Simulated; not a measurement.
# Hg3Pd (Pm-3m): convergence test of the plane-wave cutoff from a Python script

A script is to give a convergence test of the plane-wave cutoff; the system is Hg3Pd (Pm-3m).

All numbers are computed with the Python package of the program. Level of theory: DFT LDA, plane waves, PAW.

## (1) Starting point

It takes space group Pm-3m (No. 221, cubic). The conventional cell has a = 4.365 Å, b = 4.365 Å, c = 4.365 Å, α = 90.00°, β = 90.00°, γ = 90.00°. Around Hg (site symmetry 4/mmm) lie 8 Hg at 3.09 Å and 4 Pd at 3.09 Å. Around Pd (site symmetry m-3m) lie 12 Hg at 3.09 Å.

No structure file is read: the coordinates are typed or built in the script.

## (2) The script

Input file hg3pd.py:

```python
"""Cutoff test for Hg3Pd."""

import warnings

import dft as az


def main() -> None:
    warnings.simplefilter("ignore", az.DeckWarning)

    lattice = az.Lattice.of(
        (4.36495, 0.0, 0.0),
        (0.0, 4.36495, 0.0),
        (0.0, 0.0, 4.36495),
    )
    sites = [
        ("Hg", (0.5, 0.0, 0.5)),
        ("Hg", (0.0, 0.5, 0.5)),
        ("Hg", (0.5, 0.5, 0.0)),
        ("Pd", (0.0, 0.0, 0.0)),
    ]
    cell = az.Crystal(lattice=lattice)
    for symbol, position in sites:
        cell = cell.atom(symbol, position)

    base = (
        cell.calculation()
        .occupations(az.OccupationsMethod.FERMI_DIRAC)
        .functional("lda")
        .kpoints(spacing=0.26)
        .band_table()
    )

    rows = []
    for value in [300, 350, 400, 450, 500, 550]:
        r = base.basis(value).run(threads=1, backend="cpu").report
        rows.append((value, r["free_energy_ev"] / len(r["lattice"]["sites"]), r["n_iterations"], r["gap_by_band_count_ev"], r["n_pw"]))

    print(" cutoff (eV)   F/atom (eV)    iterations  gap by band count (eV)   plane waves")
    for row in rows:
        print(f"{str(row[0]):>12s}  {row[1]:12.5f}  {row[2]:12d}  {row[3]:22.3f}  {row[4]:12d}")

    # differences from the last row
    for row in rows[:-1]:
        shift = 1000 * (row[1] - rows[-1][1])
        print(f"{row[0]}: {shift:+.2f} meV/atom" + ("  (within 5 meV)" if abs(shift) < 5 else ""))


if __name__ == "__main__":
    main()
```

## (3) What the engine is handed

The package turns the script's settings into the engine's input (first run):

```yaml
crystal:
  lattice:
    - [4.36495, 0.0, 0.0]
    - [0.0, 4.36495, 0.0]
    - [0.0, 0.0, 4.36495]
  atoms:
    - { symbol: Hg, position: [0.5, 0.0, 0.5] }
    - { symbol: Hg, position: [0.0, 0.5, 0.5] }
    - { symbol: Hg, position: [0.5, 0.5, 0.0] }
    - { symbol: Pd, position: [0.0, 0.0, 0.0] }
basis:
  ecutwfc: 300.0
kpoints:
  mp_grid:
    kspacing: 0.26
hamiltonian:
  xc: lda
scf:
  occupations:
    method: fermi_dirac
output:
  eigenvalues: true
```

## (4) Launch

The run is started by

```sh
$ python hg3pd.py
```

What it wrote:

```text
 cutoff (eV)   F/atom (eV)    iterations  gap by band count (eV)   plane waves
         300  -11852.76967             8                  -2.359          1021
         350  -11852.91903             7                  -2.372          1237
         400  -11852.92594             7                  -2.376          1503
         450  -11852.92674             7                  -2.376          1839
         500  -11852.92735             7                  -2.376          2103
         550  -11852.92754             8                  -2.376          2469
300: +157.87 meV/atom
350: +8.51 meV/atom
400: +1.60 meV/atom  (within 5 meV)
450: +0.80 meV/atom  (within 5 meV)
500: +0.19 meV/atom  (within 5 meV)
```

Wall time 31 s (1 thread, shared host).

## (5) What changed from run to run

The engine's inputs for some of the other runs:

Run 3, against run 1:

```diff
@@ -12 +12 @@
-  ecutwfc: 300.0
+  ecutwfc: 400.0
```

Run 4, against run 1:

```diff
@@ -12 +12 @@
-  ecutwfc: 300.0
+  ecutwfc: 450.0
```

Run 6, against run 1:

```diff
@@ -12 +12 @@
-  ecutwfc: 300.0
+  ecutwfc: 550.0
```

## (6) The engine's runs

From the records of these 6 runs:

```csv
run,cutoff (eV),energy from run 6 (meV/atom),SCF cycles,CPU time (s)
1,300,157.87,8,3.9
2,350,8.51,7,2.7
3,400,1.60,7,3.8
4,450,0.80,7,5
5,500,0.19,7,4.7
6,550,0.00,8,7
```

Energies are free energies F = E - TS of the smeared occupations. 

## (7) What came out

| quantity | value |
| --- | --- |
| runs compared | 6 |
| last run but one, from the last | +0.19 meV/atom |
| within 5 meV/atom of the last run from | 400 |

In words: Runs 1, 2: each has a cutoff far under the recommended one, so what rests on them isn't a property of the system. From 400 eV on it stays within 5 meV an atom of the value at 550 eV; the first row (300 eV) is off by 157.9 meV and the last but one by 0.19 meV. The energy falls steadily, as expected when plane waves are added. The last run costs about 1.8 times the first. Caveats:
- The run is spin-unpolarised.
- For a metal this k-point mesh is coarse: on a finer one energies can move by several to tens of meV an atom and pressures by half a GPa or more, differences at one mesh by less.
- This cell is a computed structure, which may not be the phase found in nature.
- Shifts are counted from the last row, which is itself no proven limit.
- The script silences the program's warnings, which a real study should read. Spin-orbit coupling is left out, though heavy elements are present.
